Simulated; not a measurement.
# Ta4Br: what a guessed cell relaxes into

The task: take a trial cell of Ta4Br to zero force and stress.

Computed with an electronic-structure code (DFT PBE, scalar-relativistic, plane waves, PAW, unless a step's input says otherwise).

2 further runs of the same task are left out: 1 that didn't finish, 1 set aside as unsound or not needed.

## (1) Starting point

Symmetry: I4/mmm, No. 139, tetragonal system. The conventional cell has a = 4.521 Å, b = 4.521 Å, c = 8.612 Å, α = 90.00°, β = 90.00°, γ = 90.00°. Ta (site symmetry 4mm) has 1 Br at 2.10 Å as nearest neighbours. Ta (site symmetry mmm) is surrounded by 2 Br at 2.26 Å. Around Br (site symmetry 4/mmm) lie 6 Ta at 2.10 to 2.26 Å.

As a file:

```
Ta Br
1.0
    -2.26039    2.26039    4.30611
     2.26039   -2.26039    4.30611
     2.26039    2.26039   -4.30611
Ta Br
4 1
Direct
  0.75561 0.75561 0.00000
  0.50000 0.00000 0.50000
  0.00000 0.50000 0.50000
  0.24439 0.24439 0.00000
  0.00000 0.00000 0.00000
```

Recipe of the guess: species swapped into a database cell of SnF4 (I4/mmm, No. 139), with Br on the Sn sites and Ta on the F sites. The dimensions are guesses.

## (2) A first look at the guess

The input, input.yaml:

```yaml
crystal:
  lattice:
    - [-2.26038934, 2.26038934, 4.3061078]
    - [2.26038934, -2.26038934, 4.3061078]
    - [2.26038934, 2.26038934, -4.3061078]
  atoms:
    - { symbol: Ta, position: [0.75560892, 0.75560892, 0.0] }
    - { symbol: Ta, position: [0.5, 0.0, 0.5] }
    - { symbol: Ta, position: [0.0, 0.5, 0.5] }
    - { symbol: Ta, position: [0.24439108, 0.24439108, 0.0] }
    - { symbol: Br, position: [0.0, 0.0, 0.0] }
basis:
  ecutwfc: 420
kpoints:
  mp_grid: { grid: [6, 6, 6] }
hamiltonian:
  xc: pbe
scf:
  occupations: { method: gaussian, width: 0.1 }
  lower_state_search: "off"
output:
  forces: true
  stress: true
  eigenvalues: true
```

Started as:

```bash
> dft run input.yaml --threads 1 --pin off --max-ram 2560MiB --backend cpu --events-out ev --progress --plain --runs-dir out
```

What it wrote (excerpt; [...] marks lines left out):

```text
[...]
SCF converged after 7 iterations
Free energy (F): -42502.531722 eV
[...]
E sigma→0 (E₀):  -42502.512409 eV
Entropy (-TS):   -0.038626 eV (-7.725 meV/atom)
Fermi energy:    18.315640 eV
[...]
--- Forces (eV/Å), atoms counted from 1 ---
  atom   1  Ta     0.00000000     0.00000000   -10.46309980
  atom   2  Ta     0.00000000     0.00000000    -0.00000000
  atom   3  Ta     0.00000000     0.00000000     0.00000000
  atom   4  Ta     0.00000000     0.00000000    10.46309980
  atom   5  Br    -0.00000000     0.00000000     0.00000000
[...]
--- Stress (GPa, compression-positive) ---
       30.365545      -0.000000      -0.000000
       -0.000000      30.365545       0.000000
       -0.000000       0.000000      60.589020
  P = ⅓ Tr σ = 40.4400 GPa (404.400 kbar)
--- Band table (eV; the first three rows and the last of 30) ---
[...]
```

Run time: 5.1 s. Hardware: 1 thread of Arm Neoverse V2, shared host; peak memory 0.37 GiB.

Read-out: pressure 40.4 GPa, largest force 10.46 eV/Å, gap on this mesh none (metal). A cheap, loose relaxation comes first.

## (3) Spin check on a coarse mesh

The input, input.yaml:

```yaml
crystal:
  lattice:
    - [-2.26038934, 2.26038934, 4.3061078]
    - [2.26038934, -2.26038934, 4.3061078]
    - [2.26038934, 2.26038934, -4.3061078]
  atoms:
    - { symbol: Ta, position: [0.75560892, 0.75560892, 0.0], spin: 1.0 }
    - { symbol: Ta, position: [0.5, 0.0, 0.5], spin: 1.0 }
    - { symbol: Ta, position: [0.0, 0.5, 0.5], spin: 1.0 }
    - { symbol: Ta, position: [0.24439108, 0.24439108, 0.0], spin: 1.0 }
    - { symbol: Br, position: [0.0, 0.0, 0.0] }
basis:
  ecutwfc: 420
kpoints:
  mp_grid: { grid: [6, 6, 6] }
hamiltonian:
  xc: pbe
scf:
  occupations: { method: gaussian, width: 0.1 }
  lower_state_search: "off"
output:
  forces: true
  stress: true
  eigenvalues: true
  populations: true
magnetization:
  spin_polarized: true
```

Started as:

```bash
> dft run input.yaml --threads 1 --pin off --max-ram 2560MiB --backend cpu --events-out ev --progress --plain --runs-dir out
```

What it wrote (excerpt; [...] marks lines left out):

```text
[...]
SCF converged after 16 iterations
Magnetization: 0.0000 μB (29.5000 up, 29.5000 down)
Absolute magnetization: 0.0000 μB (∫|ρ↑−ρ↓|, with the PAW one-centre terms)
Spin contamination: 0.0000 ħ² per cell (⟨S²⟩ above its minimum at these occupations)
[...]
       -0.000000      30.365575       0.000000
       -0.000000       0.000000      60.588955
  P = ⅓ Tr σ = 40.4400 GPa (404.400 kbar)
--- Band table (eV; the first three rows and the last of 60) ---
[...]
--- Löwdin populations: 5 sites ---
  site symbol       q [e]    m [muB]
     0     Ta     13.0404     0.0000
     1     Ta     13.1708    -0.0000
     2     Ta     13.1708    -0.0000
     3     Ta     13.0404     0.0000
     4     Br      5.7772     0.0000
  spilling = 0.013566 (of n_electrons = 59.000000)
```

Wall time 19 s (1 thread of Arm Neoverse V2, shared host); peak memory 0.43 GiB.

Per atom:

```csv
atom,Löwdin electrons
Ta1,13.04
Ta2,13.17
Ta3,13.17
Ta4,13.04
Br5,5.78
```

The Löwdin counts miss 0.80 of the 59 electrons, which the atomic orbitals do not span, so they are no charges.

The same cell is solved with trial moments on Ta. The largest site moment that stays is 0.00 μB and the cell's total 0.00 μB. The workflow keeps spin only above 0.25 μB on a site, so the next run goes without spin.

(Part 1 of 3 ends here.)
